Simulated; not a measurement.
# In2O3: field gradients as cell or settings change, part 2 of 4

Aim: follow the field gradients at the nuclei of In2O3 through further changes. The cell is a COD entry. Its positions were relaxed in an earlier run. Planned: z stretched by -3 %, ions relaxed; z stretched by -2 %, ions relaxed; z stretched by -1 %, ions relaxed; z stretched by +1 %, ions relaxed.

DFT, PBE, plane-wave PAW, default files, scalar-relativistic, frozen cores. The steps go on from the part before.

## 3. Z stretched by -2 %, ions relaxed

File input.yaml:

```yaml
crystal:
  lattice:
    - [2.7435, 1.5839604635, 4.7399333334]
    - [-2.7435, 1.5839604635, 4.7399333334]
    - [0.0, -3.167920927, 4.7399333334]
  atoms:
    - { symbol: In, position: [0.3579176274, 0.3579176274, 0.3579176274] }
    - { symbol: In, position: [0.1420823726, 0.1420823726, 0.1420823726] }
    - { symbol: In, position: [0.6420823726, 0.6420823726, 0.6420823726] }
    - { symbol: In, position: [0.8579176274, 0.8579176274, 0.8579176274] }
    - { symbol: O, position: [0.5459193592, 0.9540806408, 0.25] }
    - { symbol: O, position: [0.25, 0.5459193592, 0.9540806408] }
    - { symbol: O, position: [0.9540806408, 0.25, 0.5459193592] }
    - { symbol: O, position: [0.4540806408, 0.0459193592, 0.75] }
    - { symbol: O, position: [0.75, 0.4540806408, 0.0459193592] }
    - { symbol: O, position: [0.0459193592, 0.75, 0.4540806408] }
kpoints:
  mp_grid: { grid: [7, 7, 7] }
scf:
  occupations: { method: fermi_dirac, width: 0.02 }
hamiltonian:
  xc: pbe
  pseudopotentials: { kind: paw, frozen_core: stored }
output:
  forces: true
  stress: true
  populations: true
  efg: { quadrupole_moments_barn: { In: 0.772, O: -0.02558 } }
relax:
  f_tol: 0.02
  max_steps: 60
```

The run is started by

```sh
$ dft run input.yaml --threads 4 --pin off --max-ram 8192MiB --backend cpu --events-out ev --progress --plain --runs-dir out
```

What it wrote:

```text
Warning: output.stress: scf.convergence.dr2_threshold = 1e-7 eV (the SCF's general default) is looser than the 1e-9 eV advised for a printed stress (1e-10 eV for each atom of the cell: 10). What an SCF threshold leaves in a stress goes as its square root, and in the free energy as the threshold itself, and one threshold admits the most on a small cell: of the crystals measured, under no hybrid functional and no lock of the moments, on runs that ended without the residual-converged pass, on stresses that held no estimate of that error, the worst erred by over 100 MPa in a component at 1e-7 eV an atom and by under 5 at 1e-10. Every solve of this run answers to scf.convergence.dr2_threshold, and the tensor of one is reported: a single SCF on the reported geometry and on this run's grids (its basis.xc_grid and basis.ecutrho_ratio typed), with scf.convergence.dr2_threshold at 1e-9 eV or tighter, prints it and tightens no other solve. Else set scf.convergence.dr2_threshold to 1e-9 eV or tighter. The threshold is an SCF's pass mark: one that does not reach it within its budget of iterations ends unconverged, or closes short of it on a stop that the run arms, and scf.convergence.dr2_threshold's page says what that costs each kind of run
Warning: RAYON_NUM_THREADS=4 ignored (pool sized by the plan → 4); use --threads N
In: output.efg is read without spin–orbit coupling, which moves field gradients at and beside such atoms by some per cent and up to a factor of two; PAW files take it under magnetization.noncollinear and magnetization.spin_orbit
Engine: dft, x86_64-unknown-linux-gnu
Pseudopotentials: kind: paw
Pseudopotential: In, paw, valence charge 13, recommended cutoff 420 eV (normal), In.paw
Pseudopotential: O, paw, valence charge 6, recommended cutoff 420 eV (normal), O.paw
Functional definition: PBE
  parameter kappa = 0.804
  parameter beta = 0.06672455060314922
  exchange = pbe_x(kappa = kappa, mu = beta*pi^2/3)
  correlation = pbe_c(beta = beta)
Crystal: 10 atoms, lattice volume = 123.587 Å³
Basis set: ecut = 420 eV, 2397 PW (Γ), exchange–correlation on 80×80×80 points (8 copies of the dense FFT grid, shifted against one another)
Bands: 54, of which v1, the nominal top of the filled ones, is band 44 counted from 1 (43 counted from 0)
Symmetry: 12 space group operations
Space group: R-3c (ITA 167), of the structure as read, at distance tolerance 5.0e-5 Å
k-points: 44 of 343
Non-local potential: In, projectors of the file, l = 0: 2, l = 1: 2, l = 2: 2, l = 3: 2
Non-local potential: O, projectors of the file, l = 0: 2, l = 1: 2, l = 2: 1
PAW form: soft (Blöchl's): semilocal exchange-correlation on the pseudo side does not see the compensation charge
PAW one-centre angular grid: In, 590 points (default); XC on 64 Gauss nodes
PAW one-centre angular grid: O, 110 points (default); XC on 64 Gauss nodes
Initial density: superposition of atomic densities (neutral atoms: chi_scale 0, normalization atom), corrected by the library's trained network
Initial wavefunctions: pseudopotential atomic-orbital guess
Functional: x = pbe(κ = 0.804, μ = 0.2195149727645171), c = pbe(β = 0.06672455060314922)
SCF iter   1: F=—  HF=-25796.143085 eV  |F-HF|=—  |Δ(HF+E_count)|=         —  Δρ=9.52e-4  dr2=3.33e-4  ethr=1.77e-3  ⟨swp⟩=6.2  Hψ=9918  notcnv=0  defer=5
preconditioner: auto → Resta (q_TF=auto, 2.578 Å⁻¹)  ε∞=4.6  [insulator: Δε(μ)=1.390 eV  Ē_g=16.506 eV  σ=0.020 eV  W_gap=1.00  n_scr=32 (ndim 8)  ℏωp=31.3 eV  f_vac=0.015  D(μ)=0.00/eV (n_scr^D=0)  ε∞_Penn≈4.6]
SCF iter   2: F=—  HF=-25796.143779 eV  |F-HF|=—  |Δ(HF+E_count)|=   6.94e-4  Δρ=5.36e-4  dr2=8.46e-5  ethr=3.79e-7  ⟨swp⟩=2.8  Hψ=5354  notcnv=0  defer=172
SCF iter   3: F=—  HF=-25796.144142 eV  |F-HF|=—  |Δ(HF+E_count)|=   3.63e-4  Δρ=2.01e-4  dr2=2.20e-5  ethr=9.61e-8  ⟨swp⟩=2.0  Hψ=3929  notcnv=0  defer=172
iter 4 did not close the SCF: its close was put off for the readings that it lacked (scf_convergence_deferred on its scf_iter line)
SCF iter   4: F=-25796.144188 eV  HF=-25796.144188 eV  |F-HF|=6.62e-7  |Δ(HF+E_count)|=   4.53e-5  Δρ=3.52e-5  dr2=1.52e-6  ethr=2.50e-8  ⟨swp⟩=2.8  Hψ=3902  notcnv=0  defer=172
iter 5 did not close the SCF: its close was put off for the readings that it lacked (scf_convergence_deferred on its scf_iter line)
SCF iter   5: F=-25796.144189 eV  HF=-25796.144189 eV  |F-HF|=9.54e-8  |Δ(HF+E_count)|=   9.86e-7  Δρ=9.77e-6  dr2=1.16e-7  ethr=1.72e-9  ⟨swp⟩=3.0  Hψ=4326  notcnv=0  defer=172
SCF iter   6: F=-25796.144189 eV  HF=-25796.144189 eV  |F-HF|=1.06e-9  |Δ(HF+E_count)|=   1.16e-7  Δρ=3.05e-6  dr2=1.06e-8  ethr=1.32e-10  ⟨swp⟩=1.0  Hψ=7000  notcnv=0
SCF 1 converged in 6 iterations: F = -25796.144189 eV  dr2 = 1.06e-8
relax step   1: F+E_penalty+E_count = -25796.14418872 eV  Δ(F+E_penalty+E_count) = +0.000e0 eV  max|allowed force component| = 2.238e-1 eV/Å  Δτ_max = 0.0000 Å  (6 SCF iters, dr2 threshold 1.00e-5 eV, accepted)
Initial density: handed on by an earlier stage of this run
Initial wavefunctions: those handed on with the density
iter 1 solved again at ethr=1.05e-5 eV; its pass at ethr=3.10e-3 eV (dr2=9.26e-3 eV) is discarded
SCF iter   1: F=—  HF=-25796.154300 eV  |F-HF|=—  |Δ(HF+E_count)|=         —  Δρ=3.38e-3  dr2=9.31e-3  ethr=1.05e-5  ⟨swp⟩=2.0  Hψ=7273  notcnv=0  defer=222
preconditioner: auto → Resta (q_TF=auto, 2.578 Å⁻¹)  ε∞=4.6  [insulator: Δε(μ)=1.363 eV  Ē_g=16.472 eV  σ=0.020 eV  W_gap=1.00  n_scr=32 (ndim 8)  ℏωp=31.3 eV  f_vac=0.014  D(μ)=0.00/eV (n_scr^D=0)  ε∞_Penn≈4.6]
SCF iter   2: F=—  HF=-25796.150814 eV  |F-HF|=—  |Δ(HF+E_count)|=   3.49e-3  Δρ=1.28e-3  dr2=1.14e-3  ethr=1.05e-5  ⟨swp⟩=2.0  Hψ=4044  notcnv=0  defer=222
SCF iter   3: F=—  HF=-25796.150425 eV  |F-HF|=—  |Δ(HF+E_count)|=   3.89e-4  Δρ=2.07e-4  dr2=3.38e-5  ethr=1.29e-6  ⟨swp⟩=2.0  Hψ=3156  notcnv=0  defer=222
SCF iter   4: F=—  HF=-25796.150437 eV  |F-HF|=—  |Δ(HF+E_count)|=   1.26e-5  Δρ=9.05e-5  dr2=1.11e-5  ethr=3.56e-9  ⟨swp⟩=5.0  Hψ=8888  notcnv=0
SCF iter   5: F=-25796.150438 eV  HF=-25796.150438 eV  |F-HF|=1.13e-7  |Δ(HF+E_count)|=   9.56e-7  Δρ=2.04e-5  dr2=9.76e-7  ethr=3.56e-9  ⟨swp⟩=2.6  Hψ=7607  notcnv=0
SCF 2 converged in 5 iterations: F = -25796.150438 eV  dr2 = 9.76e-7
relax step   2: F+E_penalty+E_count = -25796.15043818 eV  Δ(F+E_penalty+E_count) = -6.249e-3 eV  max|allowed force component| = 7.700e-2 eV/Å  Δτ_max = 0.0174 Å  (5 SCF iters, dr2 threshold 3.13e-6 eV, accepted)
SCF iter   1: F=—  HF=-25796.151511 eV  |F-HF|=—  |Δ(HF+E_count)|=         —  Δρ=5.65e-4  dr2=1.89e-4  ethr=1.62e-5  ⟨swp⟩=2.7  Hψ=5336  notcnv=0  defer=219
preconditioner: auto → Resta (q_TF=auto, 2.578 Å⁻¹)  ε∞=4.6  [insulator: Δε(μ)=1.375 eV  Ē_g=16.478 eV  σ=0.020 eV  W_gap=1.00  n_scr=32 (ndim 8)  ℏωp=31.3 eV  f_vac=0.014  D(μ)=0.00/eV (n_scr^D=0)  ε∞_Penn≈4.6]
SCF iter   2: F=—  HF=-25796.151495 eV  |F-HF|=—  |Δ(HF+E_count)|=   1.67e-5  Δρ=2.99e-4  dr2=5.59e-5  ethr=2.14e-7  ⟨swp⟩=2.0  Hψ=4444  notcnv=0  defer=219
SCF iter   3: F=—  HF=-25796.151499 eV  |F-HF|=—  |Δ(HF+E_count)|=   4.31e-6  Δρ=8.34e-5  dr2=6.27e-6  ethr=6.35e-8  ⟨swp⟩=2.7  Hψ=4149  notcnv=0  defer=219
SCF iter   4: F=—  HF=-25796.151498 eV  |F-HF|=—  |Δ(HF+E_count)|=   1.07e-6  Δρ=1.97e-5  dr2=3.14e-7  ethr=7.13e-9  ⟨swp⟩=2.0  Hψ=3890  notcnv=0  defer=219
SCF iter   5: F=-25796.151498 eV  HF=-25796.151498 eV  |F-HF|=2.69e-8  |Δ(HF+E_count)|=   8.65e-8  Δρ=5.89e-6  dr2=2.39e-8  ethr=1.14e-10  ⟨swp⟩=4.0  Hψ=7353  notcnv=0
SCF 3 converged in 5 iterations: F = -25796.151498 eV  dr2 = 2.39e-8
relax step   3: F+E_penalty+E_count = -25796.15149814 eV  Δ(F+E_penalty+E_count) = -1.060e-3 eV  max|allowed force component| = 2.494e-2 eV/Å  Δτ_max = 0.0065 Å  (5 SCF iters, accepted)
SCF iter   1: F=—  HF=-25796.151628 eV  |F-HF|=—  |Δ(HF+E_count)|=         —  Δρ=1.46e-4  dr2=1.50e-5  ethr=1.23e-7  ⟨swp⟩=2.3  Hψ=5294  notcnv=0  defer=219
preconditioner: auto → Resta (q_TF=auto, 2.578 Å⁻¹)  ε∞=4.6  [insulator: Δε(μ)=1.373 eV  Ē_g=16.478 eV  σ=0.020 eV  W_gap=1.00  n_scr=32 (ndim 8)  ℏωp=31.3 eV  f_vac=0.014  D(μ)=0.00/eV (n_scr^D=0)  ε∞_Penn≈4.6]
SCF iter   2: F=—  HF=-25796.151626 eV  |F-HF|=—  |Δ(HF+E_count)|=   2.31e-6  Δρ=7.31e-5  dr2=3.71e-6  ethr=1.71e-8  ⟨swp⟩=2.0  Hψ=4416  notcnv=0  defer=219
SCF iter   3: F=—  HF=-25796.151626 eV  |F-HF|=—  |Δ(HF+E_count)|=   1.17e-7  Δρ=1.86e-5  dr2=2.93e-7  ethr=4.22e-9  ⟨swp⟩=2.3  Hψ=3584  notcnv=0  defer=219
SCF iter   4: F=-25796.151626 eV  HF=-25796.151626 eV  |F-HF|=1.55e-8  |Δ(HF+E_count)|=   2.87e-8  Δρ=6.18e-6  dr2=3.61e-8  ethr=1.14e-10  ⟨swp⟩=4.1  Hψ=8054  notcnv=0
SCF 4 converged in 4 iterations: F = -25796.151626 eV  dr2 = 3.61e-8
relax step   4: F+E_penalty+E_count = -25796.15162558 eV  Δ(F+E_penalty+E_count) = -1.274e-4 eV  max|allowed force component| = 1.308e-4 eV/Å  Δτ_max = 0.0015 Å  (4 SCF iters, accepted)
NSCF: frozen V_eff on 44 k-points
the band table was solved once a step of the walk had ended and its energy, with any forces and stress, was formed, with the checks that follow a solve (10969 applications of the Hamiltonian). They found nothing against the state; the energy, forces and stress were not computed again (output.eigenvalues in the input reference)
SCF converged after 4 iterations
Free energy (F): -25796.151626 eV
Harris-Foulkes:  -25796.151626 eV  (|F-HF|=1.55e-8)
Internal energy: -25796.151626 eV  (E = F + TS)
E sigma→0 (E₀):  -25796.151626 eV
Fermi energy:    10.054110 eV
--- Per-component energies (eV) ---
  E_band       = 68.753399
  E_kinetic    = 2040.395076
  E_local      = -5769.012008  (includes V_loc(G=0)·N_el)
  E_nonlocal   = 1775.669215
  E_hartree    = 2223.127127
  E_xc         = -1299.931237
  E_vxc        = -958.884224  (∫ρ·V_xc dr)
  E_paw        = -17593.831525  (= ΣΔE_a)
  E_vpaw       = -1465.677122  (= ΣTr[D̂ρ^β])
  E_aug_tail   = 0.014600  (compensation charges beyond the density's cutoff)
  E_ewald      = -7172.582875
  E_smearing   = -0.000000  (= −TS)
  E_closure    = -0.000000  (closes the sum)
  Σ components = -25796.151626   (vs F -25796.151626, Δ=0.00e0)
--- Forces (eV/Å), atoms counted from 1 ---
  atom   1  In    -0.00000000     0.00000000     0.00013078
  atom   2  In    -0.00000000     0.00000000    -0.00013078
  atom   3  In     0.00000000     0.00000000    -0.00013078
  atom   4  In     0.00000000     0.00000000     0.00013078
  atom   5  O     -0.00001266     0.00000000     0.00000000
  atom   6  O      0.00000633    -0.00001096     0.00000000
  atom   7  O      0.00000633     0.00001096    -0.00000000
  atom   8  O      0.00001266     0.00000000     0.00000000
  atom   9  O     -0.00000633     0.00001096     0.00000000
  atom  10  O     -0.00000633    -0.00001096     0.00000000
  max |Σ_I F_I| component: 3.47e-18 eV/Å
--- Stress (GPa, compression-positive) ---
       11.724933       0.000000       0.000000
        0.000000      11.724933       0.000000
        0.000000       0.000000      11.786737
  P = ⅓ Tr σ = 11.7455 GPa (117.455 kbar)
--- PAW observables at the nuclei: V_zz in 10²¹ V/m², potentials from the cell's mean, atoms counted from 1 ---
  atom   1  In V_zz =    +5.220681   η = 0.0000   by run symmetry: allowed   C_q = +97.4538 MHz
            electrostatic potential = -7942.170569 V   contact ρ = none
  atom   2  In V_zz =    +5.220681   η = 0.0000   by run symmetry: allowed   C_q = +97.4538 MHz
            electrostatic potential = -7942.170569 V   contact ρ = none
  atom   3  In V_zz =    +5.220681   η = 0.0000   by run symmetry: allowed   C_q = +97.4538 MHz
            electrostatic potential = -7942.170569 V   contact ρ = none
  atom   4  In V_zz =    +5.220681   η = 0.0000   by run symmetry: allowed   C_q = +97.4538 MHz
            electrostatic potential = -7942.170569 V   contact ρ = none
  atom   5  O  V_zz =    -4.395548   η = 0.4574   by run symmetry: allowed   C_q = +2.7187 MHz
            electrostatic potential = -628.101014 V   contact ρ = none
  atom   6  O  V_zz =    -4.395548   η = 0.4574   by run symmetry: allowed   C_q = +2.7187 MHz
            electrostatic potential = -628.101014 V   contact ρ = none
  atom   7  O  V_zz =    -4.395548   η = 0.4574   by run symmetry: allowed   C_q = +2.7187 MHz
            electrostatic potential = -628.101014 V   contact ρ = none
  atom   8  O  V_zz =    -4.395548   η = 0.4574   by run symmetry: allowed   C_q = +2.7187 MHz
            electrostatic potential = -628.101014 V   contact ρ = none
  atom   9  O  V_zz =    -4.395548   η = 0.4574   by run symmetry: allowed   C_q = +2.7187 MHz
            electrostatic potential = -628.101014 V   contact ρ = none
  atom  10  O  V_zz =    -4.395548   η = 0.4574   by run symmetry: allowed   C_q = +2.7187 MHz
            electrostatic potential = -628.101014 V   contact ρ = none
--- Band table (eV; the first three rows and the last of 44) ---
  k-point 0: bands = ["-8.4452", "-7.5037", "-7.5037", "-7.2947", "-7.2947", "-7.1719", "-3.0001", "-3.0001", "-2.8411", "-2.8228", "-2.8228", "-2.7072", "-2.6715", "-2.6715", "-2.6244", "-2.6244", "-2.5701", "-2.5701", "-2.4444", "-2.4363", "-2.4363", "-2.4230", "-2.1206", "-2.1206", "-1.4031", "-1.4031", "3.6733", "3.9047", "5.2000", "5.2000", "5.9566", "6.2982", "6.5729", "6.5729", "6.6923", "8.5575", "8.5575", "8.8925", "8.9448", "8.9448", "9.0595", "9.0595", "9.2794", "9.2794", "10.7100", "14.8974", "15.8056", "16.5531", "18.8680", "18.9095", "18.9360", "18.9360", "19.3317", "19.3317"]
  k-point 1: bands = ["-8.3861", "-7.4973", "-7.4914", "-7.3454", "-7.3063", "-7.1953", "-2.9870", "-2.9756", "-2.8571", "-2.8377", "-2.8118", "-2.7121", "-2.6602", "-2.6580", "-2.6396", "-2.6272", "-2.5822", "-2.5708", "-2.4648", "-2.4450", "-2.4357", "-2.3572", "-2.1410", "-2.1062", "-1.4938", "-1.4285", "3.7526", "3.9063", "4.9540", "5.4837", "5.7679", "6.3887", "6.6716", "6.9191", "7.0835", "7.9428", "8.4411", "8.5436", "8.8703", "8.8814", "9.1091", "9.1181", "9.1745", "9.2505", "11.3901", "15.1436", "15.7027", "16.3574", "17.9778", "18.3034", "19.1122", "19.1358", "19.8555", "19.9260"]
  k-point 2: bands = ["-8.2208", "-7.5044", "-7.4679", "-7.4553", "-7.3387", "-7.2518", "-2.9647", "-2.9174", "-2.8744", "-2.8466", "-2.7960", "-2.7234", "-2.6826", "-2.6610", "-2.6381", "-2.6362", "-2.5828", "-2.5636", "-2.5042", "-2.4509", "-2.4335", "-2.2397", "-2.1672", "-2.0682", "-1.6912", "-1.5219", "3.9533", "4.0604", "4.5707", "5.6802", "6.0002", "6.5622", "6.8618", "7.1802", "7.5584", "7.5637", "8.0327", "8.1317", "8.7626", "8.7965", "8.8172", "8.8794", "9.1744", "9.3369", "12.5926", "15.4896", "15.5199", "15.8439", "17.3086", "17.8625", "18.9394", "19.4517", "19.6994", "19.8104"]
  k-point 43: bands = ["-7.8813", "-7.8021", "-7.4589", "-7.4249", "-7.3620", "-7.3492", "-2.9167", "-2.8916", "-2.8909", "-2.8724", "-2.8398", "-2.8141", "-2.7164", "-2.7062", "-2.6893", "-2.6725", "-2.4938", "-2.4890", "-2.4627", "-2.4346", "-2.3483", "-2.3257", "-2.1296", "-2.0998", "-1.6534", "-1.5986", "4.2571", "4.3112", "5.4588", "5.6768", "6.1161", "6.4011", "6.4746", "6.7106", "7.2996", "7.4607", "7.9332", "7.9882", "8.4067", "8.5732", "8.8651", "8.9971", "9.0766", "9.1481", "13.9452", "14.2155", "16.5181", "16.5199", "17.4554", "17.6900", "18.6691", "18.7079", "19.7735", "19.9674"]
--- Relaxed structure (4 steps of the walk, 4 accepted, 0 SCFs on fresh bases) ---
  F+E_penalty+E_count = -25796.15162558 eV   max|allowed force component| = 1.308e-4 eV/Å
  atoms:
    - { symbol: In, position: [0.3591705368570626, 0.3591705368570626, 0.3591705368570626] }
    - { symbol: In, position: [0.1408294631429373, 0.1408294631429373, 0.1408294631429373] }
    - { symbol: In, position: [0.6408294631429372, 0.6408294631429372, 0.6408294631429372] }
    - { symbol: In, position: [0.8591705368570626, 0.8591705368570626, 0.8591705368570626] }
    - { symbol: O, position: [0.5452328203903605, 0.9547671796096393, 0.24999999999999994] }
    - { symbol: O, position: [0.25, 0.5452328203903605, 0.9547671796096393] }
    - { symbol: O, position: [0.9547671796096393, 0.24999999999999994, 0.5452328203903606] }
    - { symbol: O, position: [0.4547671796096394, 0.045232820390360584, 0.75] }
    - { symbol: O, position: [0.75, 0.4547671796096394, 0.045232820390360695] }
    - { symbol: O, position: [0.04523282039036064, 0.75, 0.45476717960963936] }
--- Löwdin populations: 10 sites ---
  site symbol       q [e]
     0     In     11.8167
     1     In     11.8167
     2     In     11.8167
     3     In     11.8167
     4      O      6.7444
     5      O      6.7444
     6      O      6.7444
     7      O      6.7444
     8      O      6.7444
     9      O      6.7444
  spilling = 0.003028 (of n_electrons = 88.000000)
```

Wall time 19 s (4 threads of Intel Xeon Platinum 8259CL at 2.50GHz (Skylake/Cascade Lake), shared host); peak memory 0.7 GiB.

The steps of the relaxation:

```tsv
step	energy change (eV)	largest force component (eV/Å)
1	0.0000	0.224
2	-0.0062	0.077
3	-0.0073	0.025
4	-0.0074	0.000
```

Atom 3 and its like (In) moved farthest, 0.018 Å; the mean move was 0.009 Å.

At the end: gap on the mesh 1.37 eV, largest force 0.000 eV/Å, pressure 11.7 GPa.

Beside the values of step 2 (V_zz in 10²¹ V/m²):

```tsv
site	atoms	V_zz, step 2	V_zz, step 3	η, step 2	η, step 3
In	1, 2, 3, …	5.67	5.22	0.00	0.00
O	5, 6, 7, …	-4.34	-4.40	0.41	0.46
```

The sizes of the gradients above 0.15 moved by 8 % at In (5.67 to 5.22). With rigid cores the core electrons don't respond to the crystal's field.

(Part 2 of 4 ends here.)
